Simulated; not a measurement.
# ZnO (P6_3mc): a vacancy on O, part 4 of 4

Aim: put a vacancy on O into a supercell of ZnO (P6_3mc) with 36 atoms, relax the atoms and find what it costs and how the neighbours respond, in several charge states.

DFT PBEsol, scalar-relativistic, plane waves, PAW. The steps go on from the part before.

## Step 11: Charge +2, atoms relaxed

The input, input.yaml:

```yaml
crystal:
  lattice:
    - [0.0, 5.5954191282, 5.213936246]
    - [-4.8457751099, -2.7977095641, 5.213936246]
    - [4.8457751098, -2.7977095642, 5.213936246]
  atoms:
    - { symbol: Zn, position: [0.2731720128, 0.6071775794, 0.6063266966], spin: 0.5 }
    - { symbol: Zn, position: [0.6123843359, 0.6092586052, 0.2780026068] }
    - { symbol: Zn, position: [0.276289825, 0.2777672073, 0.9455665082] }
    - { symbol: Zn, position: [0.2763009738, 0.9453403045, 0.277994711] }
    - { symbol: Zn, position: [0.612370377, 0.2777807437, 0.6094868089] }
    - { symbol: Zn, position: [0.9448153346, 0.6092544372, 0.9455745235] }
    - { symbol: Zn, position: [0.9453351846, 0.2783055773, 0.2785233095] }
    - { symbol: Zn, position: [0.6109010674, 0.9438541764, 0.9440935821] }
    - { symbol: Zn, position: [0.9448130576, 0.9453430565, 0.6094892989] }
    - { symbol: Zn, position: [0.2231523584, 0.5561164964, 0.2241760168] }
    - { symbol: Zn, position: [0.5617920991, 0.5469262567, 0.8973629458], spin: 0.5 }
    - { symbol: Zn, position: [0.223143731, 0.2239727937, 0.5563244098] }
    - { symbol: Zn, position: [0.213517341, 0.8944287645, 0.8951867162], spin: 0.5 }
    - { symbol: Zn, position: [0.5564406234, 0.2215544648, 0.2217678815] }
    - { symbol: Zn, position: [0.8909914052, 0.5561159554, 0.5563371391] }
    - { symbol: Zn, position: [0.88859099, 0.2215443435, 0.8896183188] }
    - { symbol: Zn, position: [0.5642914179, 0.8930878571, 0.545360183], spin: 0.5 }
    - { symbol: Zn, position: [0.8886060105, 0.8894038624, 0.2217732503] }
    - { symbol: O, position: [0.7369777616, 0.7361932368, 0.405703035] }
    - { symbol: O, position: [0.4032210345, 0.405480685, 0.0701572974] }
    - { symbol: O, position: [0.4032230709, 0.0699413685, 0.4057018172] }
    - { symbol: O, position: [0.7369695844, 0.405486114, 0.7364125021] }
    - { symbol: O, position: [0.0725275681, 0.7361905279, 0.0701542355] }
    - { symbol: O, position: [0.0720521797, 0.4050357195, 0.405236779] }
    - { symbol: O, position: [0.7366559589, 0.0696072419, 0.0698401701] }
    - { symbol: O, position: [0.0725327222, 0.0699329259, 0.7364073012] }
    - { symbol: O, position: [0.3504753575, 0.6834342657, 0.3517025132] }
    - { symbol: O, position: [0.6806810494, 0.6812016792, 0.0138696295] }
    - { symbol: O, position: [0.3504639957, 0.3514831985, 0.6836586897] }
    - { symbol: O, position: [0.3482451182, 0.0136368639, 0.0138634094] }
    - { symbol: O, position: [0.6821400251, 0.3475609244, 0.3477888209] }
    - { symbol: O, position: [0.0185077644, 0.6834371367, 0.6836623505] }
    - { symbol: O, position: [0.0145935992, 0.34755728, 0.0153299178] }
    - { symbol: O, position: [0.6806811285, 0.0136477829, 0.6814364864] }
    - { symbol: O, position: [0.0146045417, 0.015109676, 0.3477920974] }
  host:
    lattice:
      - [3.2305167399, 0.0, 0.0]
      - [-1.6152583699, 2.7977095641, 0.0]
      - [0.0, 0.0, 5.213936246]
    atoms:
      - { symbol: Zn, position: [0.6666666667, 0.3333333333, 0.5006385768] }
      - { symbol: Zn, position: [0.3333333333, 0.6666666667, 0.0006385768] }
      - { symbol: O, position: [0.6666666667, 0.3333333333, 0.8796714232] }
      - { symbol: O, position: [0.3333333333, 0.6666666667, 0.3796714232] }
total_charge: 2
basis:
  ecutwfc: 420
  xc_grid: 2
kpoints:
  mp_grid: { grid: [2, 2, 2], shift: [0.5, 0.5, 0.5] }
hamiltonian:
  xc: pbesol
scf:
  occupations: { method: gaussian, width: 0.02 }
  lower_state_search: "off"
output:
  forces: true
  stress: false
  eigenvalues: true
  populations: true
  charged_corrections:
    defect_position: [0.40433492, 0.73766825, 0.73766825]
    epsilon: [[10.1303, 0.0, 0.0], [0.0, 10.1303, 0.0], [0.0, 0.0, 10.993]]
  write_density: true
  write_potential: true
  elf: true
  volumetric_format: npy
magnetization:
  spin_polarized: true
relax:
  adjacent_minimum: "off"
  f_tol: 0.03
  max_steps: 40
```

Launch:

```bash
$ dft run input.yaml --threads 8 --pin off --max-ram 16384MiB --backend cpu --events-out ev --progress --plain --runs-dir out
```

Standard output, cut to the lines that bear on the results:

```text
Warning: RAYON_NUM_THREADS=8 ignored (pool sized by the plan → 8); use --threads N
[...]
Pseudopotentials: kind: paw
Pseudopotential: Zn, paw, valence charge 12, recommended cutoff 420 eV (normal), Zn.paw
Pseudopotential: O, paw, valence charge 6, recommended cutoff 420 eV (normal), O.paw
Functional definition: PBEsol
[...]
Crystal: 35 atoms, lattice volume = 424.114 Å³
Basis set: ecut = 420 eV, 8291 PW (Γ), exchange–correlation on 108×108×108 points (8 copies of the dense FFT grid, shifted against one another)
[...]
WARN: the starting moments were not kept: the SCF closed with an absolute magnetisation of 2.9e-4 μB, where they sum to 2 μB in size (4 sites). That is at most 0.1 of that sum. Measured as dr2_m measures the in/out step, that magnetisation stands 3.3e-9 eV from none, at or under the [...]
relax step   1: F+E_penalty+E_count = -68611.50703692 eV  Δ(F+E_penalty+E_count) = +0.000e0 eV  max|allowed force component| = 1.037e0 eV/Å  Δτ_max = 0.0000 Å  (12 SCF iters, dr2 threshold 2.25e-5 eV, accepted)
[...]
Starting moments: Σ|m| = 2 μB on 4 of 35 sites; this step starts from the density that it was given
[...]
spin=Collinear: Resta preconditioning applied to the charge; magnetization (m = ρ↑ − ρ↓) channel mixes plain (no charge-response kernel on spin).
[...]
SCF iter   7: F=-68611.880125 eV  HF=-68611.880144 eV  |F-HF|=1.84e-5  |Δ(HF+E_count)|=   2.76e-6  Δρ=3.84e-5 (↑3.84e-5 ↓3.76e-5)  dr2=3.50e-5  dr2_m=6.93e-8  M=0.000 μB ∫|m|=0.000 μB  ethr=2.13e-8  ⟨swp⟩=14.9  Hψ=15152  notcnv=0
```

## Step 12: The output, continued: V_O, charge +2, atoms relaxed at the host's cell

Output, continued, cut to the lines that bear on the results:

```text
[...]
relax step   2: F+E_penalty+E_count = -68611.88012524 eV  Δ(F+E_penalty+E_count) = -3.731e-1 eV  max|allowed force component| = 7.164e-1 eV/Å  Δτ_max = 0.1162 Å  (7 SCF iters, dr2 threshold 6.72e-5 eV, accepted)
[...]
relax step   4: F+E_penalty+E_count = -68612.18347810 eV  Δ(F+E_penalty+E_count) = -2.530e-2 eV  max|allowed force component| = 2.594e-2 eV/Å  Δτ_max = 0.0532 Å  (7 SCF iters, dr2 threshold 2.74e-6 eV, accepted)
[...]
  F Makov-Payne    = -68611.134562  (F + E_corr1; no measured alignment; for a localised charge, not one spread in a band: unchecked)
  no potential alignment in this run, which stands beside a crystal: run the host's input off dft write-host-input, and read the two finished runs by dft place-levels (neither reads a slab, a wire or a sheet, whose cell leaves a vacuum)
--- Band table (eV; the first three rows and the last of 8) ---
```

## Step 13: The output, continued: V_O, charge +2, atoms relaxed at the host's cell

The log, continued, cut to the lines that bear on the results:

```text
[...]
--- Relaxed structure (5 steps of the walk, 5 accepted, 0 SCFs on fresh bases) ---
  F+E_penalty+E_count = -68612.18347851 eV   max|allowed force component| = 2.595e-2 eV/Å
  atoms:
    - { symbol: Zn, position: [0.2499982803590563, 0.5829214928659733, 0.583145117661889] }
    - { symbol: Zn, position: [0.611641960585385, 0.6088518847272917, 0.28033497411172414] }
[...]
    22      O      7.2161    -0.0000
    23      O      7.2182     0.0000
    24      O      7.2183     0.0000
    25      O      7.2161    -0.0000
    26      O      7.2156    -0.0000
    27      O      7.2140     0.0000
    28      O      7.2156    -0.0000
    29      O      7.2140     0.0000
    30      O      7.2180     0.0000
    31      O      7.2156    -0.0000
    32      O      7.2180     0.0000
    33      O      7.2140     0.0000
    34      O      7.2180     0.0000
  spilling = 0.009596 (of n_electrons = 316.000000)
```

Run time: 2.3 min. Hardware: 8 threads of Arm Neoverse V1, shared host; peak memory 3.2 GiB.

Relaxation path:

| step | energy from step 1 (eV/cell) | largest force component (eV/Å) |
| --- | --- | --- |
| 1 | 0.0000 | 1.0366 |
| 2 | -0.3731 | 0.7164 |
| 3 | -0.6511 | 0.1936 |
| 4 | -0.6764 | 0.0259 |
| 5 | -0.6764 | 0.0260 |

Step 1 is the start. Step 5 solves the same geometry again.

The atom that moved most is Zn1, by 0.37 Å.

Result: free energy -68612.183 eV, gap on the mesh 1.68 eV, cell moment 0.00 μB.

Density in a lattice plane of the grid's cell (edges 7.65 and 7.65 Å, at 0.015 of the third edge), which holds O.

Ten even steps from '0' (0.02 e/Å³) to '9' (6.98 e/Å³):
```
000010013320015410000000
000111000000013310000000
000000000000000000000000
122100000000000000000000
145310000000000243100000
123210000000001598300000
001000000000000377310121
100000000000000122100144
100000000000011000000022
000000000110011100000000
100000001342100000000001
641000001453100000000013
983100100121000000000015
663101431000000000000002
110001441000000000000000
000000110000000000000000
000000000000000001110000
000000012100000014531000
000000148620000013431000
000000149941001101110000
```
Columns run along the first of these edges and rows up along the second, over one cell in 24 and 20 even steps from the bottom left corner. Atoms in the plane (fractional): O at (0.35, 0.02), O at (0.68, 0.68), O at (0.01, 0.35).

ELF in the same plane.

Ten even steps from '0' (0.02) to '9' (0.83):
```
011111389996110012443100
111111136773110011110000
565211112221111111000003
899842110000013565310015
998984100000148999841014
699985200000158856972112
147863100000137977972111
112321000111112699851100
111000013442111135421110
211000147885211111100111
875200159999511111000257
899511138989731110001489
469721114899731000001488
889611001366420000011269
898411001111100011111125
343111111100000245421111
100001123320001589973111
000013799973001599997311
000114896896111279998510
011112795697211127997310
```
Columns run along the first of these edges and rows up along the second, over one cell in 24 and 20 even steps from the bottom left corner. Atoms in the plane (fractional): O at (0.35, 0.02), O at (0.68, 0.68), O at (0.01, 0.35).

Both are smooth fields of the valence electrons: close to the nuclei they are not physical.

Outside the cores ELF peaks at 0.84 in the shell around O, 0.6 Å from O.

ELF in the plane through atom 11 (Zn) and two of its nearest O neighbours, 7.2 Å on a side, that atom in the middle and its first bond to the right.

Ten even steps from ' ' (0.00) to '@' (0.82):
```
%%@@%%++..          ....--##%%%%##--......::**%%%%
==%%@@**::        ..........::--::......::**@@@@@@
@@@@##--..    ..----::........        ..==%%@@++++
**==::......::**%%@@%%++::..          ..--%%@@%%%%
......  ....==@@@@%%@@@@**::            ..--##%%@@
....      ..++@@##--##@@##::          ........::--
....    ....==@@@@@@@@%%==....  ..::::::..........
==::........::++####==::........==##%%%%++--..    
%%##==::..    ..::::..      ..::%%@@%%@@@@##--    
@@%%**--..      ..::          --%%%%--**@@%%==..  
****==..      ........      ..::%%@@%%@@@@**::    
..::..      ..--++==--::..::..::++##%%##==::......
....        --**%%%%##++::....  ..::::..........::
....      ..::++%%@@%%##==..      ......      ..::
..    ........::==****++::        ......      ..::
      ..::..........::..        ::====::..........
      ..::..    ......        ::++##%%%%++::......
  ....::....    ..::..        ::++%%@@@@##==..    
..::++**++--..........    ......::==**##++--..    
```
Atoms in the plane (Å from the middle): Zn (0.0, 0.0), O (-0.9, 1.7), O (1.9, 0.0), O (3.5, 2.7).

## Step 14: The neighbours

| state | neighbours of the first change | largest move from the ideal sites (Å) | cell moment (μB) | gap on the mesh (eV) |
| --- | --- | --- | --- | --- |
| ideal sites | 3 Zn at 1.97, 1 Zn at 1.98 Å |  | 0.00 |  |
| charge 0 | 1 Zn at 1.74, 3 Zn at 1.77 Å | 0.25 | 0.00 | 2.03 |
| charge +1 | 1 Zn at 2.04, 2 Zn at 2.05, 1 Zn at 2.06 Å | 0.09 | 1.00 | 0.16 |
| charge +2 | 1 Zn at 2.37, 2 Zn at 2.38, 1 Zn at 2.42 Å | 0.44 | 0.00 | 1.68 |

## Step 15: Charge states against the Fermi level

dft place-levels adds the point-charge and alignment terms and sets the Fermi level at the host's valence top:

| charge | point-charge term (eV) | alignment (eV) | energy over the neutral state (eV) |
| --- | --- | --- | --- |
| +2 | 1.05 | -0.67 | -1.15 |
| +1 | 0.26 | -0.22 | -0.28 |
| 0 | 0.00 | 0.00 | 0.00 |

| Fermi level (eV) | lowest charge |
| --- | --- |
| 0.00 | +2 |
| 0.09 | +2 |
| 0.18 | +2 |
| 0.26 | +2 |
| 0.35 | +2 |
| 0.44 | +2 |
| 0.53 | +2 |
| 0.62 | 0 |
| 0.70 | 0 |

## Step 16: What came out

The summary covers parts 1 to 4.

| quantity | value |
| --- | --- |
| formation energy, neutral | 3.84 eV |
| largest move, neutral | 0.25 Å |
| host gap | 0.70 eV |
| transition levels over the valence top | (+2/+1) 0.87 eV; (+1/0) 0.28 eV |

In words: With atoms taken from and given to the elements' standard states, the neutral defect costs 3.84 eV; that is one limit of the chemical potentials, and it holds no correction for gases. In the neutral cell the 4 nearest neighbours move in by 0.21 Å on average. With charge the mean shift is +0.08 Å at +1, +0.42 Å at +2. Across the gap the lowest charge state goes +2 → 0. The level (+2/+1) falls outside the gap. The program doubts the potential alignment. The levels are placed in the host's semilocal Kohn-Sham gap. A cell of 36 atoms is small: the defect feels its images, and no test of size was made. Starting moments were lost in some runs.
